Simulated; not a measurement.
**C2H6InO radical: Born-Oppenheimer dynamics**

Aim: follow C2H6InO radical for 50 steps at constant energy (700 K) and see how far bonds stretch and how energy moves between motion and potential.

Method: PBE/def2-SVP with D3(BJ) dispersion; program: unnamed code, Gaussian basis.

## 1. The geometry

An earlier PBE0-D4/def2-TZVP relaxation fixed the geometry. In takes the def2 core potential; no spin-orbit term is included.

SMILES `C[O][In][CH3]`, 10 atoms, charge 0, spin multiplicity 2.

Atoms are counted from 1 here; the program's logs count them from 0.

Bond lengths: C1–O2 1.394 Å, C1–H5 1.099 Å, C1–H6 1.098 Å, C1–H7 1.099 Å, O2–In3 2.012 Å, In3–C4 2.206 Å, C4–H8 1.090 Å, C4–H9 1.089 Å, C4–H10 1.090 Å. Angles: O2–C1–H5 113.2°, O2–C1–H6 109.2°, O2–C1–H7 112.4°, H5–C1–H6 107.1°, H5–C1–H7 107.4°, H6–C1–H7 107.2°, C1–O2–In3 129.8°, O2–In3–C4 108.7°, In3–C4–H8 105.8°, In3–C4–H9 109.8°, In3–C4–H10 108.4°, H8–C4–H9 111.4°, H8–C4–H10 110.9°, H9–C4–H10 110.3°.

## 2. The run

Contents of in.yaml:

```yaml
crystal:
  periodic: [false, false, false]
  atoms:
    - {symbol: C, position_ang: [-1.215161, 1.750877, 0.897288]}
    - {symbol: O, position_ang: [-0.466686, 0.615130, 0.592541]}
    - {symbol: In, position_ang: [0.305433, 0.014852, -1.166003]}
    - {symbol: C, position_ang: [1.308280, -1.928155, -0.873602]}
    - {symbol: H, position_ang: [-0.789081, 2.675054, 0.481156]}
    - {symbol: H, position_ang: [-1.254555, 1.875621, 1.986968]}
    - {symbol: H, position_ang: [-2.252304, 1.677059, 0.540340]}
    - {symbol: H, position_ang: [1.392322, -2.060340, 0.205302]}
    - {symbol: H, position_ang: [2.286895, -1.913945, -1.350145]}
    - {symbol: H, position_ang: [0.684857, -2.706165, -1.313855]}
basis:
  gaussian: {orbitals: def2-SVP}
magnetization: {spin_polarized: true, initial_magnetization: 1}
hamiltonian: {xc: {name: PBE}, dispersion: d3bj}
md: {timestep: 0.5 fs, n_steps: 50, ensemble: nve, temperature: 700, initial_velocities: maxwell_boltzmann, seed: 401}
```

Launch:

```sh
$ dft run in.yaml --threads 4 --pin off --events-out ev --progress --plain --max-ram 10444MiB
```

The program printed:

```text
Functional definition: PBE
  name "PBE"
  cite "Perdew, Burke & Ernzerhof, Phys. Rev. Lett. 77, 3865 (1996) doi:10.1103/PhysRevLett.77.3865"
  parent pbe
  parameter kappa = 0.804
  parameter beta = 0.06672455060314922
  exchange = pbe_x(kappa = kappa, mu = beta*pi^2/3)
  correlation = pbe_c(beta = beta)
1123 factors; their error is unknown
mean field evaluation 1: about -9366.4318 eV, gradient 5.8e1 eV
mean field evaluation 2: about -9224.4706 eV, gradient 1.5e2 eV
mean field evaluation 4: about -9382.9540 eV, gradient 9.4e0 eV
mean field evaluation 8: about -9383.4999 eV, gradient 2.5e-1 eV
mean field evaluation 16: about -9383.4688 eV, gradient 3.9e-4 eV
mean field -9383.46875446 eV, -344.8361163830 hartree, gradient 2.0e-5 eV, S^2 0.752487; 0 other end points of the search recorded, 0 dependent functions left out
the calculation of the forces begins
reference -9383.46879866 eV, -344.8361180072 hartree; 24, 23 occupied and 74, 75 virtual orbitals, 1123 factors
md step     0: t =     0.00 fs  T =   700.0 K  F+E_penalty+E_count = -9383.63125514 eV  E_kin = 0.723856 eV  conserved = -9382.90739915 eV  (32 SCF iters)
these checks for a lower state are left out or cut short: starts, cluster_reference, orbital_swaps, neighbouring_geometries, increment
1123 factors; their error is unknown
mean field -9383.48030435 eV, -344.8365408335 hartree, gradient 1.7e-5 eV, S^2 0.752558; 0 other end points of the search recorded, 0 dependent functions left out
the calculation of the forces begins
reference -9383.48034850 eV, -344.8365424561 hartree; 24, 23 occupied and 74, 75 virtual orbitals, 1123 factors
md step     1: t =     0.50 fs  T =   711.1 K  F+E_penalty+E_count = -9383.64291580 eV  E_kin = 0.735310 eV  conserved = -9382.90760612 eV  (34 SCF iters)
these checks for a lower state are left out or cut short: starts, cluster_reference, orbital_swaps, neighbouring_geometries, increment
1123 factors; their error is unknown
mean field evaluation 32: about -9383.4529 eV, gradient 3.7e-4 eV
mean field -9383.45288527 eV, -344.8355332008 hartree, gradient 1.7e-5 eV, S^2 0.752633; 0 other end points of the search recorded, 0 dependent functions left out
the calculation of the forces begins
reference -9383.45292937 eV, -344.8355348217 hartree; 24, 23 occupied and 74, 75 virtual orbitals, 1123 factors
md step     2: t =     1.00 fs  T =   685.1 K  F+E_penalty+E_count = -9383.61559682 eV  E_kin = 0.708433 eV  conserved = -9382.90716344 eV  (33 SCF iters)
[... from here on, the SCF cycles and remarks between the steps are left out ...]
md step     3: t =     1.50 fs  T =   627.9 K  F+E_penalty+E_count = -9383.55562200 eV  E_kin = 0.649301 eV  conserved = -9382.90632146 eV  (34 SCF iters)
md step     4: t =     2.00 fs  T =   551.6 K  F+E_penalty+E_count = -9383.47577864 eV  E_kin = 0.570425 eV  conserved = -9382.90535387 eV  (34 SCF iters)
md step     5: t =     2.50 fs  T =   470.6 K  F+E_penalty+E_count = -9383.39111623 eV  E_kin = 0.486649 eV  conserved = -9382.90446756 eV  (34 SCF iters)
md step     6: t =     3.00 fs  T =   398.3 K  F+E_penalty+E_count = -9383.31561967 eV  E_kin = 0.411830 eV  conserved = -9382.90378936 eV  (33 SCF iters)
md step     7: t =     3.50 fs  T =   344.9 K  F+E_penalty+E_count = -9383.26007427 eV  E_kin = 0.356686 eV  conserved = -9382.90338840 eV  (34 SCF iters)
md step     8: t =     4.00 fs  T =   316.8 K  F+E_penalty+E_count = -9383.23085486 eV  E_kin = 0.327553 eV  conserved = -9382.90330156 eV  (33 SCF iters)
md step     9: t =     4.50 fs  T =   315.0 K  F+E_penalty+E_count = -9383.22929118 eV  E_kin = 0.325747 eV  conserved = -9382.90354399 eV  (34 SCF iters)
md step    10: t =     5.00 fs  T =   335.9 K  F+E_penalty+E_count = -9383.25146330 eV  E_kin = 0.347363 eV  conserved = -9382.90410056 eV  (33 SCF iters)
md step    11: t =     5.50 fs  T =   371.0 K  F+E_penalty+E_count = -9383.28855749 eV  E_kin = 0.383656 eV  conserved = -9382.90490192 eV  (33 SCF iters)
md step    12: t =     6.00 fs  T =   408.4 K  F+E_penalty+E_count = -9383.32812791 eV  E_kin = 0.422333 eV  conserved = -9382.90579523 eV  (34 SCF iters)
md step    13: t =     6.50 fs  T =   435.3 K  F+E_penalty+E_count = -9383.35664794 eV  E_kin = 0.450113 eV  conserved = -9382.90653498 eV  (34 SCF iters)
md step    14: t =     7.00 fs  T =   441.5 K  F+E_penalty+E_count = -9383.36341204 eV  E_kin = 0.456588 eV  conserved = -9382.90682384 eV  (34 SCF iters)
md step    15: t =     7.50 fs  T =   424.1 K  F+E_penalty+E_count = -9383.34503741 eV  E_kin = 0.438601 eV  conserved = -9382.90643648 eV  (34 SCF iters)
md step    16: t =     8.00 fs  T =   389.9 K  F+E_penalty+E_count = -9383.30862960 eV  E_kin = 0.403230 eV  conserved = -9382.90539990 eV  (33 SCF iters)
md step    17: t =     8.50 fs  T =   354.8 K  F+E_penalty+E_count = -9383.27098324 eV  E_kin = 0.366877 eV  conserved = -9382.90410672 eV  (33 SCF iters)
md step    18: t =     9.00 fs  T =   337.7 K  F+E_penalty+E_count = -9383.25235375 eV  E_kin = 0.349158 eV  conserved = -9382.90319558 eV  (35 SCF iters)
md step    19: t =     9.50 fs  T =   351.6 K  F+E_penalty+E_count = -9383.26679467 eV  E_kin = 0.363616 eV  conserved = -9382.90317863 eV  (57 SCF iters)
md step    20: t =    10.00 fs  T =   396.9 K  F+E_penalty+E_count = -9383.31455759 eV  E_kin = 0.410476 eV  conserved = -9382.90408195 eV  (34 SCF iters)
md step    21: t =    10.50 fs  T =   460.6 K  F+E_penalty+E_count = -9383.38170366 eV  E_kin = 0.476270 eV  conserved = -9382.90543326 eV  (34 SCF iters)
md step    22: t =    11.00 fs  T =   522.7 K  F+E_penalty+E_count = -9383.44709002 eV  E_kin = 0.540480 eV  conserved = -9382.90660986 eV  (34 SCF iters)
md step    23: t =    11.50 fs  T =   565.3 K  F+E_penalty+E_count = -9383.49176323 eV  E_kin = 0.584551 eV  conserved = -9382.90721228 eV  (34 SCF iters)
md step    24: t =    12.00 fs  T =   578.4 K  F+E_penalty+E_count = -9383.50527421 eV  E_kin = 0.598091 eV  conserved = -9382.90718335 eV  (34 SCF iters)
md step    25: t =    12.50 fs  T =   561.1 K  F+E_penalty+E_count = -9383.48694996 eV  E_kin = 0.580259 eV  conserved = -9382.90669052 eV  (34 SCF iters)
md step    26: t =    13.00 fs  T =   519.9 K  F+E_penalty+E_count = -9383.44362520 eV  E_kin = 0.537668 eV  conserved = -9382.90595726 eV  (34 SCF iters)
md step    27: t =    13.50 fs  T =   465.3 K  F+E_penalty+E_count = -9383.38628080 eV  E_kin = 0.481113 eV  conserved = -9382.90516770 eV  (34 SCF iters)
md step    28: t =    14.00 fs  T =   408.7 K  F+E_penalty+E_count = -9383.32710179 eV  E_kin = 0.422651 eV  conserved = -9382.90445120 eV  (34 SCF iters)
md step    29: t =    14.50 fs  T =   361.1 K  F+E_penalty+E_count = -9383.27730219 eV  E_kin = 0.373400 eV  conserved = -9382.90390239 eV  (34 SCF iters)
md step    30: t =    15.00 fs  T =   330.6 K  F+E_penalty+E_count = -9383.24551289 eV  E_kin = 0.341918 eV  conserved = -9382.90359473 eV  (33 SCF iters)
md step    31: t =    15.50 fs  T =   322.0 K  F+E_penalty+E_count = -9383.23654816 eV  E_kin = 0.332967 eV  conserved = -9382.90358152 eV  (33 SCF iters)
md step    32: t =    16.00 fs  T =   335.3 K  F+E_penalty+E_count = -9383.25055994 eV  E_kin = 0.346677 eV  conserved = -9382.90388265 eV  (33 SCF iters)
md step    33: t =    16.50 fs  T =   365.8 K  F+E_penalty+E_count = -9383.28277594 eV  E_kin = 0.378310 eV  conserved = -9382.90446579 eV  (33 SCF iters)
md step    34: t =    17.00 fs  T =   405.1 K  F+E_penalty+E_count = -9383.32410605 eV  E_kin = 0.418879 eV  conserved = -9382.90522735 eV  (33 SCF iters)
md step    35: t =    17.50 fs  T =   441.8 K  F+E_penalty+E_count = -9383.36288110 eV  E_kin = 0.456896 eV  conserved = -9382.90598495 eV  (32 SCF iters)
md step    36: t =    18.00 fs  T =   465.4 K  F+E_penalty+E_count = -9383.38777531 eV  E_kin = 0.481273 eV  conserved = -9382.90650217 eV  (33 SCF iters)
md step    37: t =    18.50 fs  T =   468.9 K  F+E_penalty+E_count = -9383.39146149 eV  E_kin = 0.484900 eV  conserved = -9382.90656176 eV  (33 SCF iters)
md step    38: t =    19.00 fs  T =   452.3 K  F+E_penalty+E_count = -9383.37382849 eV  E_kin = 0.467749 eV  conserved = -9382.90607971 eV  (33 SCF iters)
md step    39: t =    19.50 fs  T =   423.4 K  F+E_penalty+E_count = -9383.34305210 eV  E_kin = 0.437849 eV  conserved = -9382.90520265 eV  (33 SCF iters)
md step    40: t =    20.00 fs  T =   395.4 K  F+E_penalty+E_count = -9383.31315990 eV  E_kin = 0.408865 eV  conserved = -9382.90429503 eV  (33 SCF iters)
md step    41: t =    20.50 fs  T =   381.6 K  F+E_penalty+E_count = -9383.29838537 eV  E_kin = 0.394607 eV  conserved = -9382.90377851 eV  (34 SCF iters)
md step    42: t =    21.00 fs  T =   389.6 K  F+E_penalty+E_count = -9383.30678738 eV  E_kin = 0.402890 eV  conserved = -9382.90389713 eV  (34 SCF iters)
md step    43: t =    21.50 fs  T =   417.7 K  F+E_penalty+E_count = -9383.33656862 eV  E_kin = 0.431984 eV  conserved = -9382.90458419 eV  (33 SCF iters)
md step    44: t =    22.00 fs  T =   456.0 K  F+E_penalty+E_count = -9383.37703533 eV  E_kin = 0.471508 eV  conserved = -9382.90552771 eV  (32 SCF iters)
md step    45: t =    22.50 fs  T =   490.2 K  F+E_penalty+E_count = -9383.41328373 eV  E_kin = 0.506923 eV  conserved = -9382.90636034 eV  (33 SCF iters)
md step    46: t =    23.00 fs  T =   507.7 K  F+E_penalty+E_count = -9383.43184570 eV  E_kin = 0.525022 eV  conserved = -9382.90682324 eV  (33 SCF iters)
md step    47: t =    23.50 fs  T =   500.9 K  F+E_penalty+E_count = -9383.42480508 eV  E_kin = 0.517978 eV  conserved = -9382.90682658 eV  (34 SCF iters)
md step    48: t =    24.00 fs  T =   469.0 K  F+E_penalty+E_count = -9383.39137394 eV  E_kin = 0.484950 eV  conserved = -9382.90642432 eV  (34 SCF iters)
md step    49: t =    24.50 fs  T =   417.2 K  F+E_penalty+E_count = -9383.33720977 eV  E_kin = 0.431453 eV  conserved = -9382.90575644 eV  (34 SCF iters)
these checks for a lower state are left out or cut short: starts, cluster_reference, orbital_swaps, neighbouring_geometries, increment
1123 factors; their error is unknown
mean field -9383.11189540 eV, -344.8230020542 hartree, gradient 2.5e-5 eV, S^2 0.753893; 0 other end points of the search recorded, 0 dependent functions left out
the calculation of the forces begins
reference -9383.11193889 eV, -344.8230036525 hartree; 24, 23 occupied and 74, 75 virtual orbitals, 1123 factors
1123 factors; their error is unknown
mean field evaluation 416: about -9383.1119 eV, gradient 3.3e-4 eV
mean field -9383.11189540 eV, -344.8230020542 hartree, gradient 2.4e-5 eV, S^2 0.753893; 3 other end points of the search recorded, 0 dependent functions left out
the calculation of the forces begins
reference -9383.11193889 eV, -344.8230036525 hartree; 24, 23 occupied and 74, 75 virtual orbitals, 1123 factors
md step    50: t =    25.00 fs  T =   355.2 K  F+E_penalty+E_count = -9383.27231798 eV  E_kin = 0.367326 eV  conserved = -9382.90499195 eV  (57 SCF iters)
Total energy: -9383.27236147 eV, -344.8288990737 hartree
Atom 0 at    -1.170937     1.757422     0.948499 Å, force     1.564668    -0.495362     0.407489 eV/Å
Atom 1 at    -0.531651     0.496622     0.675291 Å, force    -0.068277     0.821606    -0.229746 eV/Å
Atom 2 at     0.297251     0.051797    -1.206394 Å, force     0.346250    -1.010319     0.647276 eV/Å
Atom 3 at     1.375246    -2.074020    -0.720017 Å, force    -0.326680    -1.533152     1.208596 eV/Å
Atom 4 at    -0.711639     2.587156     0.310231 Å, force    -0.620343    -0.349129     0.554399 eV/Å
Atom 5 at    -0.992664     2.041448     2.061405 Å, force    -0.342514    -0.283196    -1.223705 eV/Å
Atom 6 at    -2.244904     1.637786     0.741948 Å, force    -0.471768     0.455174     0.098717 eV/Å
Atom 7 at     1.398382    -2.176236     0.445506 Å, force    -0.225029     0.495084    -1.547743 eV/Å
Atom 8 at     2.430979    -2.184785    -1.061517 Å, force    -0.194455     0.450199    -0.163773 eV/Å
Atom 9 at     0.826141    -3.025310    -1.100636 Å, force     0.338148     1.449095     0.248489 eV/Å
Dipole moment:     0.045919     0.121945    -0.287642 e Å
```

Wall time 48 s (4 threads of Intel Xeon Platinum 8488C, shared host).

## 3. The trajectory

One row in 4; energies are counted from the first frame:

| time (fs) | T (K) | potential (meV) | conserved (meV) | In3–C4 (Å) |
| --- | --- | --- | --- | --- |
| 0.0 | 700 | 0.0 | 0.00 | 2.206 |
| 2.0 | 552 | 155.5 | 2.04 | 2.237 |
| 4.0 | 317 | 400.4 | 4.10 | 2.268 |
| 6.0 | 408 | 303.1 | 1.60 | 2.299 |
| 8.0 | 390 | 322.6 | 2.00 | 2.328 |
| 10.0 | 397 | 316.7 | 3.32 | 2.353 |
| 12.0 | 578 | 126.0 | 0.22 | 2.372 |
| 14.0 | 409 | 304.2 | 2.95 | 2.388 |
| 16.0 | 335 | 380.7 | 3.52 | 2.401 |
| 18.0 | 465 | 243.5 | 0.90 | 2.412 |
| 20.0 | 395 | 318.1 | 3.10 | 2.422 |
| 22.0 | 456 | 254.2 | 1.87 | 2.428 |
| 24.0 | 469 | 239.9 | 0.97 | 2.431 |

Positions (Å) and forces (eV/Å) at 25.0 fs:

```xyz
10

C    -1.171    1.757    0.948    1.565   -0.495    0.407
O    -0.532    0.497    0.675   -0.068    0.822   -0.230
In    0.297    0.052   -1.206    0.346   -1.010    0.647
C     1.375   -2.074   -0.720   -0.327   -1.533    1.209
H    -0.712    2.587    0.310   -0.620   -0.349    0.554
H    -0.993    2.041    2.061   -0.343   -0.283   -1.224
H    -2.245    1.638    0.742   -0.472    0.455    0.099
H     1.398   -2.176    0.446   -0.225    0.495   -1.548
H     2.431   -2.185   -1.062   -0.194    0.450   -0.164
H     0.826   -3.025   -1.101    0.338    1.449    0.248
```

## 4. Summary of results

| quantity | value |
| --- | --- |
| length | 50 steps of 0.5 fs |
| temperature, first and last frame | 700, 355 K |
| temperature, second half | mean 427 K, from 322 to 561 K |
| swing of the potential | 414 meV |
| largest change of the conserved energy | 4.22 meV |
| range of In3–C4 | 2.206 to 2.433 Å |

The temperature starts at 700 K and ranges from 315 to 711 K; in so small a system it swings widely. The conserved energy moves by 4.22 meV, 1.0 % of the potential's swing, so the step is short enough for this stretch. In3–C4 swings most, by 0.23 Å; no bond breaks. A run of 25 fs gives no averages.
